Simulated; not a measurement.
# GeAsH₃+ (doublet): correlated methods under varied settings, part 2 of 2

Gaussian basis; the settings change from run to run. Earlier steps stand in the parts before.

### Step 9. MRCISD+Q(relaxed)(5,7)/STO-3G

File in.yaml:

```yaml
crystal:
  periodic: [false, false, false]
  atoms:
    - {symbol: Ge, position_ang: [0.000000, -0.056595, 1.214134]}
    - {symbol: As, position_ang: [0.000000, 0.056163, -1.206338]}
    - {symbol: H, position_ang: [-1.244560, 0.682142, 1.773873]}
    - {symbol: H, position_ang: [1.244554, 0.682153, 1.773873]}
    - {symbol: H, position_ang: [0.000006, -1.460284, -1.378912]}
basis:
  gaussian: {orbitals: STO-3G}
total_charge: 1
magnetization: {spin_polarized: false, initial_magnetization: 1}
correlation: {method: fic_mrcisd_q_relaxed, electrons: outside_noble_gas, active_space: {window: {electrons: 5, orbitals: 7}, states: [{multiplicity: 2, weights: [1, 1, 0.5, 1]}, {multiplicity: 4, weights: [1]}], root: 3}}
scf: {lower_state_search: off}
```

On the command line:

```console
dft run in.yaml --threads 1 --pin off --events-out ev --progress --plain --max-ram 2393MiB
```

Log:

```text
Functional definition: HF
  name "HF"
  cite "Fock, Z. Phys. 61, 126 (1930) doi:10.1007/BF01340294"
  parent pbe
  exchange = exact_x
  correlation = 0
these checks for a lower state are left out or cut short: stability, starts, cluster_reference, orbital_swaps, neighbouring_geometries, increment
502 factors; integrals over basis functions are off by at most 3.6e-8 eV
mean field evaluation 1: about -115988.6880 eV, gradient 1.2e1 eV
mean field evaluation 2: about -115988.6910 eV, gradient 1.2e1 eV
mean field evaluation 4: about -115989.6328 eV, gradient 1.0e0 eV
mean field evaluation 8: about -115989.6455 eV, gradient 4.6e-3 eV
mean field -115989.64552037 eV, -4262.5408522679 hartree, gradient 4.2e-6 eV, S^2 0.750000; 0 other end points of the search recorded, 0 dependent functions left out
reference -115989.64552037 eV, -4262.5408522679 hartree; 34, 33 occupied and 5, 6 virtual orbitals, 502 factors
state -115990.92177839 eV, -4262.5877538853 hartree
state -115989.71576431 eV, -4262.5434336852 hartree
state -115988.17307507 eV, -4262.4867409015 hartree
state -115986.68780348 eV, -4262.4321581770 hartree
contracted CI cycle   1: correlation 0.00000000 eV, 0.0000000000 hartree, residual 6.53e0 eV
contracted CI cycle   2: correlation -1.30425263 eV, -0.0479304002 hartree, residual 1.45e0 eV
contracted CI cycle   3: correlation -1.36844548 eV, -0.0502894439 hartree, residual 5.25e-1 eV
contracted CI cycle   4: correlation -1.37669077 eV, -0.0505924525 hartree, residual 2.46e-1 eV
contracted CI cycle   5: correlation -1.37912720 eV, -0.0506819899 hartree, residual 1.12e-1 eV
contracted CI cycle   6: correlation -1.37955728 eV, -0.0506977950 hartree, residual 4.28e-2 eV
contracted CI cycle   7: correlation -1.37961786 eV, -0.0507000213 hartree, residual 1.75e-2 eV
contracted CI cycle   8: correlation -1.37962716 eV, -0.0507003632 hartree, residual 6.25e-3 eV
contracted CI cycle   9: correlation -1.37962834 eV, -0.0507004064 hartree, residual 2.03e-3 eV
contracted CI cycle  10: correlation -1.37962845 eV, -0.0507004102 hartree, residual 7.29e-4 eV
state -115990.92177839 eV, -4262.5877538853 hartree; corrected -115992.37116105 eV, -4262.6410177154 hartree
contracted CI cycle   1: correlation 0.00000000 eV, 0.0000000000 hartree, residual 6.63e0 eV
contracted CI cycle   2: correlation -1.37003747 eV, -0.0503479485 hartree, residual 1.56e0 eV
contracted CI cycle   3: correlation -1.45118987 eV, -0.0533302441 hartree, residual 5.76e-1 eV
contracted CI cycle   4: correlation -1.46312768 eV, -0.0537689506 hartree, residual 2.57e-1 eV
contracted CI cycle   5: correlation -1.46553144 eV, -0.0538572869 hartree, residual 1.10e-1 eV
contracted CI cycle   6: correlation -1.46591412 eV, -0.0538713501 hartree, residual 4.48e-2 eV
contracted CI cycle   7: correlation -1.46598107 eV, -0.0538738107 hartree, residual 1.79e-2 eV
contracted CI cycle   8: correlation -1.46599046 eV, -0.0538741557 hartree, residual 7.77e-3 eV
contracted CI cycle   9: correlation -1.46599231 eV, -0.0538742238 hartree, residual 2.91e-3 eV
contracted CI cycle  10: correlation -1.46599261 eV, -0.0538742346 hartree, residual 1.18e-3 eV
contracted CI cycle  11: correlation -1.46599265 eV, -0.0538742363 hartree, residual 4.51e-4 eV
state -115989.71576431 eV, -4262.5434336852 hartree; corrected -115991.27294864 eV, -4262.6006591540 hartree
contracted CI cycle   1: correlation 0.00000000 eV, 0.0000000000 hartree, residual 6.72e0 eV
contracted CI cycle   2: correlation -1.45728892 eV, -0.0535543799 hartree, residual 1.66e0 eV
contracted CI cycle   3: correlation -1.55762356 eV, -0.0572416102 hartree, residual 7.33e-1 eV
contracted CI cycle   4: correlation -1.58554988 eV, -0.0582678834 hartree, residual 5.26e-1 eV
contracted CI cycle   5: correlation -1.47763243 eV, -0.0543019903 hartree, residual 2.62e0 eV
contracted CI cycle   6: correlation -1.56205466 eV, -0.0574044501 hartree, residual 4.07e-1 eV
contracted CI cycle   7: correlation -1.56797431 eV, -0.0576219930 hartree, residual 1.52e-1 eV
contracted CI cycle   8: correlation -1.56897079 eV, -0.0576586129 hartree, residual 7.23e-2 eV
contracted CI cycle   9: correlation -1.56929997 eV, -0.0576707103 hartree, residual 8.65e-2 eV
contracted CI cycle  10: correlation -1.56844597 eV, -0.0576393263 hartree, residual 1.58e-1 eV
contracted CI cycle  11: correlation -1.56897842 eV, -0.0576588934 hartree, residual 3.71e-2 eV
contracted CI cycle  12: correlation -1.56902308 eV, -0.0576605345 hartree, residual 1.42e-2 eV
contracted CI cycle  13: correlation -1.56903021 eV, -0.0576607967 hartree, residual 9.28e-3 eV
contracted CI cycle  14: correlation -1.56903555 eV, -0.0576609930 hartree, residual 9.50e-3 eV
contracted CI cycle  15: correlation -1.56902768 eV, -0.0576607037 hartree, residual 1.16e-2 eV
contracted CI cycle  16: correlation -1.56903119 eV, -0.0576608328 hartree, residual 3.49e-3 eV
contracted CI cycle  17: correlation -1.56903160 eV, -0.0576608477 hartree, residual 1.91e-3 eV
contracted CI cycle  18: correlation -1.56903175 eV, -0.0576608533 hartree, residual 1.14e-3 eV
state -115988.17307507 eV, -4262.4867409015 hartree; corrected -115989.84350432 eV, -4262.5481280441 hartree
contracted CI cycle   1: correlation 0.00000000 eV, 0.0000000000 hartree, residual 6.80e0 eV
contracted CI cycle   2: correlation -1.60422656 eV, -0.0589542386 hartree, residual 1.91e0 eV
contracted CI cycle   3: correlation -1.86246889 eV, -0.0684444694 hartree, residual 4.59e0 eV
contracted CI cycle   4: correlation -1.58776288 eV, -0.0583492096 hartree, residual 2.09e0 eV
contracted CI cycle   5: correlation -1.73847530 eV, -0.0638877891 hartree, residual 8.71e-1 eV
contracted CI cycle   6: correlation -1.77399416 eV, -0.0651930831 hartree, residual 5.61e-1 eV
contracted CI cycle   7: correlation -1.79140772 eV, -0.0658330194 hartree, residual 1.02e0 eV
contracted CI cycle   8: correlation -1.76586772 eV, -0.0648944417 hartree, residual 7.62e-1 eV
contracted CI cycle   9: correlation -1.79764363 eV, -0.0660621849 hartree, residual 5.09e-1 eV
contracted CI cycle  10: correlation -1.85553686 eV, -0.0681897219 hartree, residual 1.18e0 eV
contracted CI cycle  11: correlation -1.71532721 eV, -0.0630371124 hartree, residual 1.14e0 eV
contracted CI cycle  12: correlation -1.74354882 eV, -0.0640742372 hartree, residual 7.02e-1 eV
contracted CI cycle  13: correlation -1.81568042 eV, -0.0667250246 hartree, residual 2.32e0 eV
contracted CI cycle  14: correlation -1.75598841 eV, -0.0645313838 hartree, residual 3.82e-1 eV
contracted CI cycle  15: correlation -1.76376295 eV, -0.0648170929 hartree, residual 2.65e-1 eV
contracted CI cycle  16: correlation -1.76649252 eV, -0.0649174029 hartree, residual 2.38e-1 eV
contracted CI cycle  17: correlation -1.75258736 eV, -0.0644063975 hartree, residual 1.37e0 eV
contracted CI cycle  18: correlation -1.76929586 eV, -0.0650204237 hartree, residual 2.38e-1 eV
contracted CI cycle  19: correlation -1.77749911 eV, -0.0653218876 hartree, residual 5.75e-1 eV
contracted CI cycle  20: correlation -1.71377872 eV, -0.0629802063 hartree, residual 1.90e0 eV
contracted CI cycle  21: correlation -1.77109180 eV, -0.0650864231 hartree, residual 3.84e-1 eV
contracted CI cycle  22: correlation -1.75706612 eV, -0.0645709889 hartree, residual 4.83e-1 eV
contracted CI cycle  23: correlation -1.76130653 eV, -0.0647268211 hartree, residual 1.91e-1 eV
contracted CI cycle  24: correlation -1.75491116 eV, -0.0644917954 hartree, residual 9.16e-1 eV
contracted CI cycle  25: correlation -1.76199397 eV, -0.0647520841 hartree, residual 1.09e-1 eV
contracted CI cycle  26: correlation -1.76272942 eV, -0.0647791114 hartree, residual 1.83e-1 eV
contracted CI cycle  27: correlation -1.76147449 eV, -0.0647329935 hartree, residual 1.72e-1 eV
contracted CI cycle  28: correlation -1.76334127 eV, -0.0648015963 hartree, residual 1.62e-1 eV
contracted CI cycle  29: correlation -1.75189491 eV, -0.0643809505 hartree, residual 1.03e0 eV
contracted CI cycle  30: correlation -1.76215669 eV, -0.0647580640 hartree, residual 2.13e-1 eV
contracted CI cycle  31: correlation -1.75795672 eV, -0.0646037177 hartree, residual 4.24e-1 eV
contracted CI cycle  32: correlation -1.76115089 eV, -0.0647211013 hartree, residual 1.39e-1 eV
contracted CI cycle  33: correlation -1.76465540 eV, -0.0648498897 hartree, residual 5.30e-1 eV
contracted CI cycle  34: correlation -1.76108371 eV, -0.0647186328 hartree, residual 9.07e-2 eV
contracted CI cycle  35: correlation -1.76158798 eV, -0.0647371644 hartree, residual 6.96e-2 eV
contracted CI cycle  36: correlation -1.76106264 eV, -0.0647178583 hartree, residual 1.54e-1 eV
contracted CI cycle  37: correlation -1.76146884 eV, -0.0647327859 hartree, residual 5.16e-2 eV
contracted CI cycle  38: correlation -1.76204268 eV, -0.0647538740 hartree, residual 1.85e-1 eV
contracted CI cycle  39: correlation -1.76153093 eV, -0.0647350675 hartree, residual 4.81e-2 eV
contracted CI cycle  40: correlation -1.76174142 eV, -0.0647428032 hartree, residual 8.29e-2 eV
contracted CI cycle  41: correlation -1.76103946 eV, -0.0647170065 hartree, residual 1.40e-1 eV
contracted CI cycle  42: correlation -1.76195971 eV, -0.0647508250 hartree, residual 1.36e-1 eV
contracted CI cycle  43: correlation -1.75995654 eV, -0.0646772099 hartree, residual 3.25e-1 eV
contracted CI cycle  44: correlation -1.76142603 eV, -0.0647312125 hartree, residual 7.38e-2 eV
contracted CI cycle  45: correlation -1.76115610 eV, -0.0647212931 hartree, residual 9.25e-2 eV
contracted CI cycle  46: correlation -1.76135725 eV, -0.0647286850 hartree, residual 5.20e-2 eV
contracted CI cycle  47: correlation -1.76150098 eV, -0.0647339670 hartree, residual 4.46e-2 eV
contracted CI cycle  48: correlation -1.76141444 eV, -0.0647307869 hartree, residual 3.43e-2 eV
contracted CI cycle  49: correlation -1.76144779 eV, -0.0647320123 hartree, residual 1.81e-2 eV
contracted CI cycle  50: correlation -1.76169623 eV, -0.0647411425 hartree, residual 2.67e-1 eV
contracted CI cycle  51: correlation -1.76145838 eV, -0.0647324014 hartree, residual 2.00e-2 eV
contracted CI cycle  52: correlation -1.76149578 eV, -0.0647337758 hartree, residual 3.79e-2 eV
contracted CI cycle  53: correlation -1.76141622 eV, -0.0647308523 hartree, residual 4.35e-2 eV
contracted CI cycle  54: correlation -1.76151154 eV, -0.0647343550 hartree, residual 4.12e-2 eV
contracted CI cycle  55: correlation -1.76134195 eV, -0.0647281229 hartree, residual 6.02e-2 eV
contracted CI cycle  56: correlation -1.76146008 eV, -0.0647324639 hartree, residual 4.29e-2 eV
contracted CI cycle  57: correlation -1.76135498 eV, -0.0647286015 hartree, residual 5.88e-2 eV
contracted CI cycle  58: correlation -1.76143682 eV, -0.0647316093 hartree, residual 2.36e-2 eV
contracted CI cycle  59: correlation -1.76154879 eV, -0.0647357242 hartree, residual 9.42e-2 eV
contracted CI cycle  60: correlation -1.76143469 eV, -0.0647315307 hartree, residual 1.72e-2 eV
contracted CI cycle  61: correlation -1.76144958 eV, -0.0647320783 hartree, residual 1.06e-2 eV
contracted CI cycle  62: correlation -1.76143682 eV, -0.0647316092 hartree, residual 2.97e-2 eV
contracted CI cycle  63: correlation -1.76144744 eV, -0.0647319994 hartree, residual 7.84e-3 eV
contracted CI cycle  64: correlation -1.76145528 eV, -0.0647322875 hartree, residual 1.86e-2 eV
contracted CI cycle  65: correlation -1.76144895 eV, -0.0647320549 hartree, residual 8.33e-3 eV
contracted CI cycle  66: correlation -1.76145269 eV, -0.0647321925 hartree, residual 8.98e-3 eV
contracted CI cycle  67: correlation -1.76141361 eV, -0.0647307561 hartree, residual 6.56e-2 eV
contracted CI cycle  68: correlation -1.76145427 eV, -0.0647322504 hartree, residual 1.48e-2 eV
contracted CI cycle  69: correlation -1.76135355 eV, -0.0647285491 hartree, residual 1.22e-1 eV
contracted CI cycle  70: correlation -1.76144555 eV, -0.0647319301 hartree, residual 1.06e-2 eV
contracted CI cycle  71: correlation -1.76143610 eV, -0.0647315828 hartree, residual 2.47e-2 eV
contracted CI cycle  72: correlation -1.76144548 eV, -0.0647319275 hartree, residual 7.54e-3 eV
contracted CI cycle  73: correlation -1.76144767 eV, -0.0647320078 hartree, residual 4.77e-3 eV
contracted CI cycle  74: correlation -1.76144641 eV, -0.0647319614 hartree, residual 5.81e-3 eV
contracted CI cycle  75: correlation -1.76144736 eV, -0.0647319965 hartree, residual 2.91e-3 eV
contracted CI cycle  76: correlation -1.76144850 eV, -0.0647320385 hartree, residual 7.65e-3 eV
contracted CI cycle  77: correlation -1.76144750 eV, -0.0647320016 hartree, residual 2.50e-3 eV
contracted CI cycle  78: correlation -1.76144821 eV, -0.0647320276 hartree, residual 5.56e-3 eV
contracted CI cycle  79: correlation -1.76144661 eV, -0.0647319689 hartree, residual 6.33e-3 eV
contracted CI cycle  80: correlation -1.76144816 eV, -0.0647320260 hartree, residual 4.54e-3 eV
contracted CI cycle  81: correlation -1.76144690 eV, -0.0647319796 hartree, residual 3.80e-3 eV
contracted CI cycle  82: correlation -1.76144750 eV, -0.0647320017 hartree, residual 3.98e-3 eV
contracted CI cycle  83: correlation -1.76144675 eV, -0.0647319740 hartree, residual 4.89e-3 eV
contracted CI cycle  84: correlation -1.76144748 eV, -0.0647320009 hartree, residual 2.10e-3 eV
contracted CI cycle  85: correlation -1.76139714 eV, -0.0647301508 hartree, residual 3.73e-1 eV
contracted CI cycle  86: correlation -1.76144736 eV, -0.0647319967 hartree, residual 2.83e-3 eV
contracted CI cycle  87: correlation -1.76144576 eV, -0.0647319378 hartree, residual 1.09e-2 eV
contracted CI cycle  88: correlation -1.76144717 eV, -0.0647319895 hartree, residual 2.75e-3 eV
contracted CI cycle  89: correlation -1.76144858 eV, -0.0647320414 hartree, residual 1.33e-2 eV
contracted CI cycle  90: correlation -1.76144715 eV, -0.0647319887 hartree, residual 1.38e-3 eV
contracted CI cycle  91: correlation -1.76144727 eV, -0.0647319932 hartree, residual 1.33e-3 eV
contracted CI cycle  92: correlation -1.76144715 eV, -0.0647319886 hartree, residual 1.97e-3 eV
contracted CI cycle  93: correlation -1.76144722 eV, -0.0647319915 hartree, residual 7.60e-4 eV
contracted CI cycle  94: correlation -1.76144759 eV, -0.0647320049 hartree, residual 1.07e-2 eV
contracted CI cycle  95: correlation -1.76144723 eV, -0.0647319917 hartree, residual 6.42e-4 eV
contracted CI cycle  96: correlation -1.76144727 eV, -0.0647319932 hartree, residual 9.30e-4 eV
contracted CI cycle  97: correlation -1.76144718 eV, -0.0647319900 hartree, residual 1.40e-3 eV
contracted CI cycle  98: correlation -1.76144730 eV, -0.0647319942 hartree, residual 1.55e-3 eV
contracted CI cycle  99: correlation -1.76144594 eV, -0.0647319445 hartree, residual 2.21e-2 eV
contracted CI cycle 100: correlation -1.76144723 eV, -0.0647319917 hartree, residual 1.13e-3 eV
contracted CI cycle 101: correlation -1.76144715 eV, -0.0647319890 hartree, residual 1.28e-3 eV
contracted CI cycle 102: correlation -1.76144720 eV, -0.0647319906 hartree, residual 7.92e-4 eV
contracted CI cycle 103: correlation -1.76144725 eV, -0.0647319924 hartree, residual 1.05e-3 eV
contracted CI cycle 104: correlation -1.76144721 eV, -0.0647319910 hartree, residual 4.82e-4 eV
state -115986.68780348 eV, -4262.4321581770 hartree; corrected -115988.61089635 eV, -4262.5028305365 hartree
state -115989.49194207 eV, -4262.5352083698 hartree
contracted CI cycle   1: correlation 0.00000000 eV, 0.0000000000 hartree, residual 6.48e0 eV
contracted CI cycle   2: correlation -1.29833941 eV, -0.0477130934 hartree, residual 1.30e0 eV
contracted CI cycle   3: correlation -1.34915008 eV, -0.0495803509 hartree, residual 4.24e-1 eV
contracted CI cycle   4: correlation -1.35532491 eV, -0.0498072716 hartree, residual 1.61e-1 eV
contracted CI cycle   5: correlation -1.35632531 eV, -0.0498440359 hartree, residual 6.08e-2 eV
contracted CI cycle   6: correlation -1.35649168 eV, -0.0498501497 hartree, residual 3.23e-2 eV
contracted CI cycle   7: correlation -1.35653262 eV, -0.0498516541 hartree, residual 1.43e-2 eV
contracted CI cycle   8: correlation -1.35654042 eV, -0.0498519409 hartree, residual 5.74e-3 eV
contracted CI cycle   9: correlation -1.35654151 eV, -0.0498519809 hartree, residual 1.99e-3 eV
contracted CI cycle  10: correlation -1.35654164 eV, -0.0498519857 hartree, residual 7.33e-4 eV
state -115989.49194207 eV, -4262.5352083698 hartree; corrected -115990.91433725 eV, -4262.5874804284 hartree
Total energy: -115988.61089635 eV, -4262.5028305365 hartree
Checks for a lower state left out: stability, starts, cluster_reference, orbital_swaps, neighbouring_geometries, increment
```

Run time: 6 s. Hardware: 1 thread of Arm Neoverse V2, shared host.

From the report: 370 determinants; active occupations (of the averaged states) 1.96, 1.40, 0.79, 0.79, 0.04, 0.03, 0.00.

### Step 10. MRCISD+Q(relaxed)(3,2)/STO-3G

in.yaml, as its differences from that of step 9:

```diff
@@ -12,3 +12,3 @@
 magnetization: {spin_polarized: false, initial_magnetization: 1}
-correlation: {method: fic_mrcisd_q_relaxed, electrons: outside_noble_gas, active_space: {window: {electrons: 5, orbitals: 7}, states: [{multiplicity: 2, weights: [1, 1, 0.5, 1]}, {multiplicity: 4, weights: [1]}], root: 3}}
-scf: {lower_state_search: off}
+correlation: {method: fic_mrcisd_q_relaxed, electrons: outside_noble_gas, active_space: {window: {electrons: 3, orbitals: 2}}}
+accuracy: high
```

Same command.

Log, shortened:

```text
Functional definition: HF
  name "HF"
  cite "Fock, Z. Phys. 61, 126 (1930) doi:10.1007/BF01340294"
  parent pbe
[...]
525 factors; integrals over basis functions are off by at most 6.3e-9 eV
[...]
mean field -115989.64552046 eV, -4262.5408522715 hartree, gradient 3.4e-8 eV, S^2 0.750000; 3 other end points of the search recorded, 0 dependent functions left out
reference -115989.64552046 eV, -4262.5408522715 hartree; 34, 33 occupied and 5, 6 virtual orbitals, 525 factors
state -115989.64552046 eV, -4262.5408522715 hartree
contracted CI cycle   1: correlation 0.00000000 eV, 0.0000000000 hartree, residual 8.41e0 eV
contracted CI cycle   2: correlation -2.22808014 eV, -0.0818804351 hartree, residual 1.76e0 eV
contracted CI cycle   3: correlation -2.36763307 eV, -0.0870089104 hartree, residual 8.30e-1 eV
contracted CI cycle   4: correlation -2.40328392 eV, -0.0883190552 hartree, residual 4.09e-1 eV
[...]
contracted CI cycle  11: correlation -2.14323867 eV, -0.0787625685 hartree, residual 6.83e-4 eV
contracted CI cycle  12: correlation -2.14323869 eV, -0.0787625691 hartree, residual 2.42e-4 eV
contracted CI cycle  13: correlation -2.14323869 eV, -0.0787625692 hartree, residual 9.63e-5 eV
contracted CI cycle  14: correlation -2.14323869 eV, -0.0787625692 hartree, residual 3.18e-5 eV
contracted CI cycle  15: correlation -2.14323869 eV, -0.0787625692 hartree, residual 1.08e-5 eV
contracted CI cycle  16: correlation -2.14323869 eV, -0.0787625692 hartree, residual 3.71e-6 eV
contracted CI cycle  17: correlation -2.14323869 eV, -0.0787625692 hartree, residual 1.52e-6 eV
state -115988.94360846 eV, -4262.5150574813 hartree; corrected -115991.26281044 eV, -4262.6002865820 hartree
state -115989.64552046 eV, -4262.5408522715 hartree; corrected -115992.34245583 eV, -4262.6399628184 hartree
WARN: 1 active orbitals are nearly empty or full. The corrections depend on them more than the energy does, and are more stable in an active space without them
Total energy: -115992.34245583 eV, -4262.6399628184 hartree
```

Wall time 4.9 s (1 thread of Arm Neoverse V2, shared host).

From the report: 1 determinant; active occupations 2.00, 1.00. The report marks this result as in doubt.

### Step 11. All runs side by side

Where basis and cores are those of an earlier UCCSDT(Q)/cc-pVDZ run (-117312.2092 eV), and the records show the same count of frozen orbitals and kind of state, the miss against it is given; a blank cell means that this couldn't be shown. † marks a result that the program doubts.

```tsv
level	correlated	functions	energy (eV)	from UCCSDT(Q) (meV)	time
MP2 on ROHF/6-31G	outside noble gas	64	-117291.2136		6.5 s
CISD/6-31G*	outside noble gas	76	-117296.7434		13 s
BCCD on ROHF/cc-pVDZ	outside noble gas	69	-117311.9522	257.0	8.5 s
CISD/6-31G*	outside noble gas	76	-117296.7436		7.5 s
CCSD(T) on ROHF/6-31G*	outside noble gas	76	-117297.3523		18 s
CCSD/cc-pVDZ (on r2SCAN orbitals)	outside noble gas	69	-117311.5635	645.6	29 s
CASSCF(1,9)/cc-pVDZ		69	-117306.2155	5993.7	2.7 s
MRCISD+Q(relaxed)(5,7)/STO-3G (excited root 3 of an average)	outside noble gas	39	-115988.6109		6 s
MRCISD+Q(relaxed)(3,2)/STO-3G †	outside noble gas	39	-115992.3425		4.9 s
```

### Step 12. Results

This closing draws on all 2 parts.

| quantity | value |
| --- | --- |
| runs | 9 |
| quickest | CASSCF(1,9)/cc-pVDZ, 2.7 s |
| slowest | CCSD/cc-pVDZ (on r2SCAN orbitals), 29 s |

Total energies in different bases, with other cores or another treatment of relativity can't be set against each other. «valence» and «outside noble gas» are the program's key words; the logs give how many orbitals each freezes, and for Ga to Kr the 3d shell needn't follow the word's plain sense. CCSD/cc-pVDZ (on r2SCAN orbitals) took 11 times as long as CASSCF(1,9)/cc-pVDZ; the jobs differ in more than the method. Among the correlated runs with a miss given, it spans +257 to +646 meV. Hartree-Fock, CASSCF and CASCI lack dynamic correlation by design. Cores frozen from Kohn-Sham orbitals shift the total energy.
